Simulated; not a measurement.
# WS2: guest atoms put in, part 3 of 4

Aim: for WS2, relax the crystal and test it as a host for Na.

DFT PBE+D3(BJ), scalar-relativistic, plane waves, PAW.

## 8. The output, continued: 1 Na put on empty site 1 of 1 host cells, relaxed

The log, continued:

```text
SCF 5 converged in 6 iterations: F = -13679.381940 eV  dr2 = 1.89e-8
relax step   5: F+E_penalty+E_count = -13679.38193951 eV  Δ(F+E_penalty+E_count) = -2.044e-4 eV  max|allowed force component| = 2.035e-2 eV/Å  Δτ_max = 0.0010 Å  P = +0.029 GPa  Ω = 67.051 Å³  energy of the carried Pulay correction = -1.072e-3 eV  (6 SCF iters, dr2 threshold 4.00e-7 eV, accepted)
Basis set: ecut = 420 eV, 1315 PW (Γ), FFT grids on a1−a3, a2−a3, a3, exchange–correlation on 48×48×108 points (8 copies of the dense FFT grid, shifted against one another)
Initial wavefunctions: pseudopotential atomic-orbital guess (no wavefunctions were taken with the density)
iter 1 solved again at ethr=1.24e-7 eV; its pass at ethr=3.10e-3 eV (dr2=4.34e-5 eV) is discarded
SCF iter   1: F=—  HF=-13679.382328 eV  |F-HF|=—  |Δ(HF+E_count)|=         —  Δρ=4.50e-4  dr2=4.78e-6  ethr=1.24e-7  ⟨swp⟩=3.0  Hψ=5184  notcnv=0
preconditioner: auto → Kerker (q_TF=auto, 2.448 Å⁻¹)  [metal: Δε(μ)=0.047 eV  Ē_g=8.654 eV  σ=0.100 eV  W_gap=0.26  n_scr=16 (ndim 8)  ℏωp=19.8 eV  f_vac=0.000  D(μ)=2.22/eV (n_scr^D=16)]
SCF iter   2: F=—  HF=-13679.383056 eV  |F-HF|=—  |Δ(HF+E_count)|=   7.28e-4  Δρ=2.29e-4  dr2=1.17e-6  ethr=1.37e-8  ⟨swp⟩=2.0  Hψ=1073  notcnv=0
SCF iter   3: F=—  HF=-13679.383342 eV  |F-HF|=—  |Δ(HF+E_count)|=   2.86e-4  Δρ=1.19e-5  dr2=2.08e-8  ethr=3.35e-9  ⟨swp⟩=2.0  Hψ=1268  notcnv=0
SCF iter   4: F=—  HF=-13679.383342 eV  |F-HF|=—  |Δ(HF+E_count)|=   5.06e-7  Δρ=2.41e-6  dr2=5.80e-9  ethr=5.93e-11  ⟨swp⟩=2.9  Hψ=1292  notcnv=0
SCF iter   5: F=—  HF=-13679.383342 eV  |F-HF|=—  |Δ(HF+E_count)|=   3.30e-9  Δρ=1.05e-6  dr2=1.07e-9  ethr=1.66e-11  ⟨swp⟩=1.6  Hψ=735  notcnv=0
SCF iter   6: F=-13679.383342 eV  HF=-13679.383342 eV  |F-HF|=1.09e-11  |Δ(HF+E_count)|=  7.09e-10  Δρ=3.48e-7  dr2=1.50e-10  ethr=2.63e-12  ⟨swp⟩=4.0  Hψ=2173  notcnv=0
SCF 6 converged in 6 iterations: F = -13679.383342 eV  dr2 = 1.50e-10
relax step   6: F+E_penalty+E_count = -13679.38334222 eV  Δ(F+E_penalty+E_count) = -1.403e-3 eV  max|allowed force component| = 1.973e-2 eV/Å  Δτ_max = 0.0000 Å  P = +0.042 GPa  Ω = 67.051 Å³  stress off target by 2.56e-1 GPa  SCF on the basis re-selected at this cell (its energy is not comparable with the rows above)  (6 SCF iters)
basis re-selected at this cell: Δ(F+E_penalty+E_count) = -1.403e-3 eV, ΔP = +0.013 GPa vs the last step (what re-selecting the basis moved, of the pressure what is left beyond the Pulay correction that the steps carried, after the strain that the cell walked since its last selection, with what the two solves' SCF thresholds leave and, on support functions, any second-order correction that the steps lacked; it is no measure of the basis error at this ecutwfc). The dense FFT grid was sized anew with the basis: this SCF ran on 24×24×54 points, the steps before it on 24×24×50, so part of this shift can come from that change (see relax.cell in the input reference). This SCF's stress stands 2.56e-1 GPa from its target on what of the cell is left free (relax.cell.stress_tol is 2.40e-1 GPa) and its largest allowed force component is 1.97e-2 eV/Å (relax.f_tol is 3.25e-2 eV/Å): not within both, so this SCF does not close the relaxation
Crystal: 4 atoms, lattice volume = 67.059 Å³
Basis set: ecut = 420 eV, 1321 PW (Γ), FFT grids on a1−a3, a2−a3, a3, exchange–correlation on 48×48×108 points (8 copies of the dense FFT grid, shifted against one another)
iter 1 solved again at ethr=6.46e-8 eV; its pass at ethr=3.10e-3 eV (dr2=2.26e-5 eV) is discarded
SCF iter   1: F=—  HF=-13679.383586 eV  |F-HF|=—  |Δ(HF+E_count)|=         —  Δρ=2.19e-4  dr2=2.47e-5  ethr=6.46e-8  ⟨swp⟩=3.0  Hψ=3785  notcnv=0
preconditioner: auto → Kerker (q_TF=auto, 2.448 Å⁻¹)  [metal: Δε(μ)=0.043 eV  Ē_g=8.651 eV  σ=0.100 eV  W_gap=0.24  n_scr=16 (ndim 8)  ℏωp=19.8 eV  f_vac=0.000  D(μ)=2.11/eV (n_scr^D=16)]
SCF iter   2: F=—  HF=-13679.383488 eV  |F-HF|=—  |Δ(HF+E_count)|=   9.75e-5  Δρ=1.16e-4  dr2=7.13e-6  ethr=6.46e-8  ⟨swp⟩=1.6  Hψ=726  notcnv=0
SCF iter   3: F=—  HF=-13679.383488 eV  |F-HF|=—  |Δ(HF+E_count)|=   7.44e-7  Δρ=3.01e-5  dr2=1.16e-6  ethr=2.04e-8  ⟨swp⟩=2.4  Hψ=950  notcnv=0
SCF iter   4: F=-13679.383487 eV  HF=-13679.383487 eV  |F-HF|=6.86e-8  |Δ(HF+E_count)|=   1.06e-7  Δρ=1.01e-5  dr2=1.55e-7  ethr=4.70e-10  ⟨swp⟩=3.6  Hψ=2613  notcnv=0
SCF 7 converged in 4 iterations: F = -13679.383487 eV  dr2 = 1.55e-7
relax step   7: F+E_penalty+E_count = -13679.38348734 eV  Δ(F+E_penalty+E_count) = -1.451e-4 eV  max|allowed force component| = 6.265e-3 eV/Å  Δτ_max = 0.0006 Å  P = +0.009 GPa  Ω = 67.059 Å³  energy of the carried Pulay correction = -2.181e-6 eV  (4 SCF iters, dr2 threshold 1.64e-7 eV, accepted)
iter 1 solved again at ethr=1.37e-7 eV; its pass at ethr=3.10e-3 eV (dr2=4.80e-5 eV) is discarded
SCF iter   1: F=—  HF=-13679.383575 eV  |F-HF|=—  |Δ(HF+E_count)|=         —  Δρ=3.85e-5  dr2=1.72e-7  ethr=1.37e-7  ⟨swp⟩=3.0  Hψ=5176  notcnv=0
preconditioner: auto → Kerker (q_TF=auto, 2.448 Å⁻¹)  [metal: Δε(μ)=0.043 eV  Ē_g=8.651 eV  σ=0.100 eV  W_gap=0.24  n_scr=16 (ndim 8)  ℏωp=19.8 eV  f_vac=0.000  D(μ)=2.12/eV (n_scr^D=16)]
SCF iter   2: F=—  HF=-13679.383488 eV  |F-HF|=—  |Δ(HF+E_count)|=   8.62e-5  Δρ=2.01e-5  dr2=1.04e-7  ethr=4.92e-10  ⟨swp⟩=2.0  Hψ=1206  notcnv=0
SCF iter   3: F=—  HF=-13679.383491 eV  |F-HF|=—  |Δ(HF+E_count)|=   2.22e-6  Δρ=5.17e-6  dr2=1.22e-8  ethr=2.96e-10  ⟨swp⟩=2.0  Hψ=828  notcnv=0
SCF iter   4: F=—  HF=-13679.383491 eV  |F-HF|=—  |Δ(HF+E_count)|=   1.17e-7  Δρ=2.16e-6  dr2=3.63e-9  ethr=3.48e-11  ⟨swp⟩=2.2  Hψ=1076  notcnv=0
SCF iter   5: F=-13679.383491 eV  HF=-13679.383491 eV  |F-HF|=3.82e-11  |Δ(HF+E_count)|=   2.40e-8  Δρ=4.18e-7  dr2=2.24e-10  ethr=2.63e-12  ⟨swp⟩=3.4  Hψ=2366  notcnv=0
SCF 8 converged in 5 iterations: F = -13679.383491 eV  dr2 = 2.24e-10
relax step   8: F+E_penalty+E_count = -13679.38349069 eV  Δ(F+E_penalty+E_count) = -3.343e-6 eV  max|allowed force component| = 6.227e-3 eV/Å  Δτ_max = 0.0000 Å  P = +0.009 GPa  Ω = 67.059 Å³  stress off target by 4.14e-2 GPa  SCF on the basis re-selected at this cell (its energy is not comparable with the rows above)  (5 SCF iters)
basis re-selected at this cell: Δ(F+E_penalty+E_count) = -3.343e-6 eV, ΔP = -0.000 GPa vs the last step (what re-selecting the basis moved, of the pressure what is left beyond the Pulay correction that the steps carried, after the strain that the cell walked since its last selection, with what the two solves' SCF thresholds leave and, on support functions, any second-order correction that the steps lacked; it is no measure of the basis error at this ecutwfc). This SCF's stress stands 4.14e-2 GPa from its target on what of the cell is left free (relax.cell.stress_tol is 2.40e-1 GPa) and its largest allowed force component is 6.23e-3 eV/Å (relax.f_tol is 3.25e-2 eV/Å): within both
SCF converged after 5 iterations
Free energy (F): -13679.383491 eV
Harris-Foulkes:  -13679.383491 eV  (|F-HF|=3.82e-11)
Internal energy: -13679.372906 eV  (E = F + TS)
E sigma→0 (E₀):  -13679.378198 eV
Entropy (-TS):   -0.010585 eV (-2.646 meV/atom)
Fermi energy:    12.549910 eV
--- Per-component energies (eV) ---
  E_band       = -347.810343
  E_kinetic    = 790.669733
  E_local      = -2590.282852  (includes V_loc(G=0)·N_el)
  E_nonlocal   = 173.026333
  E_hartree    = 960.541571
  E_xc         = -502.596418
  E_vxc        = -467.192514  (∫ρ·V_xc dr)
  E_paw        = -10026.518736  (= ΣΔE_a)
  E_vpaw       = -175.114352  (= ΣTr[D̂ρ^β])
  E_aug_tail   = -0.000079  (compensation charges beyond the density's cutoff)
  E_ewald      = -2482.546638
  E_disp       = -1.665821  (pairwise vdW)
  E_smearing   = -0.010585  (= −TS)
  E_closure    = 0.000000  (closes the sum)
  Σ components = -13679.383491   (vs F -13679.383491, Δ=0.00e0)
--- Forces (eV/Å), atoms counted from 1 ---
  atom   1  W      0.00000000     0.00000000     0.00618689
  atom   2  S      0.00000000     0.00000000    -0.00622460
  atom   3  S      0.00000000    -0.00000000    -0.00043192
  atom   4  Na    -0.00000000    -0.00000000     0.00047748
  max |Σ_I F_I| component: 7.86e-6 eV/Å
--- Stress (GPa, compression-positive) ---
       -0.007191       0.000000      -0.000000
        0.000000      -0.007191       0.000000
       -0.000000       0.000000       0.041423
  P = ⅓ Tr σ = 0.0090 GPa (0.090 kbar)
--- Band table (eV; the first three rows and the last of 32) ---
  k-point 0: bands = ["-63.0540", "-41.0809", "-27.4106", "-27.1507", "-27.1507", "-12.9989", "-12.9637", "-12.9637", "-4.1970", "-2.8057", "3.6542", "7.8447", "8.0608", "8.0608", "9.0810", "9.0810", "9.3890", "13.2854", "13.2854", "13.3026", "13.3026", "13.8412"]
  k-point 1: bands = ["-63.0501", "-41.0782", "-27.3965", "-27.2300", "-27.1693", "-12.9974", "-12.9915", "-12.9711", "-3.7738", "-2.6235", "4.1746", "6.9636", "7.1556", "8.4056", "8.4848", "8.7177", "9.6332", "11.8818", "13.0575", "13.2163", "13.9092", "14.8443"]
  k-point 2: bands = ["-63.0424", "-41.0729", "-27.3852", "-27.3681", "-27.2062", "-13.0635", "-12.9858", "-12.9769", "-2.7663", "-2.1980", "4.7487", "5.6583", "5.8849", "7.6381", "7.9288", "8.9815", "9.2923", "12.1898", "13.1781", "13.8035", "14.5934", "15.2521"]
  k-point 31: bands = ["-63.0540", "-41.0809", "-27.4106", "-27.1508", "-27.1508", "-12.9993", "-12.9637", "-12.9637", "-4.1378", "-2.9079", "4.0490", "6.7249", "8.0569", "8.0569", "9.0888", "9.0888", "10.3115", "13.2645", "13.2645", "13.3101", "13.3101", "14.2792"]
--- Relaxed structure (6 steps of the walk, 6 accepted, 2 SCFs on fresh bases) ---
  F+E_penalty+E_count = -13679.38349069 eV   max|allowed force component| = 6.227e-3 eV/Å   (the final SCF, on the basis selected at the relaxed cell)
  cell:  # Å, volume = 67.0586 Å³
    - [1.5994556245976603, 0.9234461354183212, 7.566921384785011]
    - [-1.5994556245976603, 0.9234461354183212, 7.566921384785011]
    - [-1.7822935737362184e-18, -1.846892270836641, 7.566921384785011]
  atoms:
    - { symbol: W, position: [0.00017139978839874636, 0.00017139978839874636, 0.00017139978839874598] }
    - { symbol: S, position: [0.26264995702079375, 0.26264995702079375, 0.2626499570207937] }
    - { symbol: S, position: [0.4044332375943408, 0.4044332375943408, 0.4044332375943407] }
    - { symbol: Na, position: [0.8342950168964668, 0.8342950168964668, 0.8342950168964667] }
```

It took 17 s on 2 threads of Arm Neoverse V2, shared host; peak memory 0.38 GiB.

The steps of the relaxation:

| step | energy from step 1 (eV/cell) | largest force component (eV/Å) | pressure (GPa) | volume (Å³) |
| --- | --- | --- | --- | --- |
| 1 | 0.0000 | 0.4086 | 11.39 | 60.58 |
| 2 | -0.1798 | 0.4331 | -0.24 | 65.96 |
| 3 | -0.2096 | 0.1541 | 0.05 | 66.50 |
| 4 | -0.2198 | 0.0157 | 0.33 | 66.82 |
| 5 | -0.2200 | 0.0203 | 0.03 | 67.05 |
| 6 | -0.2214 | 0.0197 | 0.04 | 67.05 |
| 7 | -0.2216 | 0.0063 | 0.01 | 67.06 |
| 8 | -0.2216 | 0.0062 | 0.01 | 67.06 |

Step 1 is the start. Steps 6, 8 repeat the geometry before on a plane-wave basis chosen anew for that cell, so the energy can jump there without any move; the table keeps such jumps.

| input's cell | before | after | change |
| --- | --- | --- | --- |
| a (Å) | 7.250 | 7.789 | +7.4 % |
| b (Å) | 7.250 | 7.789 | +7.4 % |
| c (Å) | 7.250 | 7.789 | +7.4 % |
| α (°) | 25.15 | 23.70 | -1.45° |
| β (°) | 25.15 | 23.70 | -1.45° |
| γ (°) | 25.15 | 23.70 | -1.45° |
| volume (Å³/atom) | 15.14 | 16.76 | +10.7 % |

The atom that moved most is S3, by 0.10 Å, apart from the change of the cell.

[end of part 3 of 4]
